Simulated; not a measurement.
# GaAs: properties at the relaxed cell

An exercise on one series of results from a longer session: the logs are not shown, and one member is left open.

Computed with an electronic-structure code (DFT PBE, scalar-relativistic, plane waves, PAW, unless a step's input says otherwise).

1 further run of the same task is left out (set aside as unsound or not needed).

## The system as given

It takes space group P6_3mc (No. 186, hexagonal). Conventional cell: a = 4.049 Å, b = 4.049 Å, c = 6.673 Å, α = 90.00°, β = 90.00°, γ = 120.00°. Ga (site symmetry 3m) has 4 As at 2.48 to 2.50 Å as nearest neighbours. As (site symmetry 3m) is surrounded by 4 Ga at 2.48 to 2.50 Å.

Structure file:

```xyz
4
Lattice="4.0492 0.0000 0.0000 -2.0246 3.5067 0.0000 0.0000 0.0000 6.6730" Properties=species:S:1:pos:R:3 pbc="T T T"
Ga    0.0000    2.3378    6.6724
Ga    2.0246    1.1689    3.3359
As    0.0000    2.3378    2.4963
As    2.0246    1.1689    5.8328
```

It goes back to an entry of the Materials Project, which need not be the stable form.

It is the result of an earlier relaxation at this level (volume 23.69 Å³/atom; gap on the mesh: 0.18 eV).

Set-up of the first run:

File input.yaml:

```yaml
crystal:
  lattice:
    - [4.0082979504, 0.0, 0.0]
    - [-2.0041489752, 3.471287851, 0.0]
    - [0.0, 0.0, 6.6055697902]
  atoms:
    - { symbol: Ga, position: [0.3333333333, 0.6666666667, 0.9999088536] }
    - { symbol: Ga, position: [0.6666666667, 0.3333333333, 0.4999088536] }
    - { symbol: As, position: [0.3333333333, 0.6666666667, 0.3740911464] }
    - { symbol: As, position: [0.6666666667, 0.3333333333, 0.8740911464] }
basis:
  ecutwfc: 420
kpoints:
  mp_grid: { grid: [12, 12, 6] }
hamiltonian:
  xc: pbe
scf:
  occupations: { method: gaussian, width: 0.02 }
output:
  forces: true
  stress: true
  eigenvalues: true
relax:
  adjacent_minimum: "off"
  f_tol: 0.01
  max_steps: 30
  cell: { stress_tol: 0.1, fix: [volume] }
```

The run is started by

```
$ dft run input.yaml --threads 1 --pin off --max-ram 2560MiB --backend cpu --events-out ev --progress --plain --runs-dir out
```

Among the steps run: Volume × 0.97; The cell scaled to 1.03 of its volume; Volume × 0.94; The cell scaled to 1.06 of its volume; The cell scaled to 0.91 of its volume; The cell scaled to 1.10 of its volume; The cell scaled to 0.88 of its volume.

One table of the session follows, with a row left open; its other results are not shown here.

| volume (Å³/atom) | energy above the lowest point (meV/atom) | pressure (GPa) | gap on the mesh (eV) |
| --- | --- | --- | --- |
| 20.845 | 82.9 | 10.50 | 0.94 |
| 21.556 | 43.9 | 7.18 | 0.85 |
| 22.267 | 18.5 | 4.38 | 0.63 |
| 22.977 | ? | ? | ? |
| 23.688 | 0.0 | 0.03 | 0.18 |
| 24.399 | 3.7 | -1.62 | 0.00 |
| 25.109 | 14.1 | -3.03 | 0.00 |
| 26.057 | 36.7 | -4.57 | 0.00 |

**Question.** Estimate the row for volume (Å³/atom) = 22.977.

Worked estimate for «energy above the lowest point (meV/atom)». A straight line through the neighbours (22.267, 18.5) and (23.688, 0.0) gives 18.5 + (0.0 − 18.5) × (22.977 − 22.267) / (23.688 − 22.267) = 9.3; a parabola fitted to 4 rows on both sides gives 4.4.

As computed: energy above the lowest point (meV/atom): 4.4; pressure (GPa): 2.02; gap on the mesh (eV): 0.39. In «energy above the lowest point (meV/atom)» the line misses by +4.9 and the parabola by 0.0.

Run times: 9 of the runs behind this (inputs of 4 atoms) took 45 s to 13 min of wall time each (median 63 s), on one thread of Arm Neoverse V1. Of these: PBE fixed-volume relaxation (7 runs), 45 to 78 s each; PBE cell relaxation, 1.7 min. The times give a sense of scale, and aren't a controlled comparison. The hosts were shared with other jobs. The program was a development build.
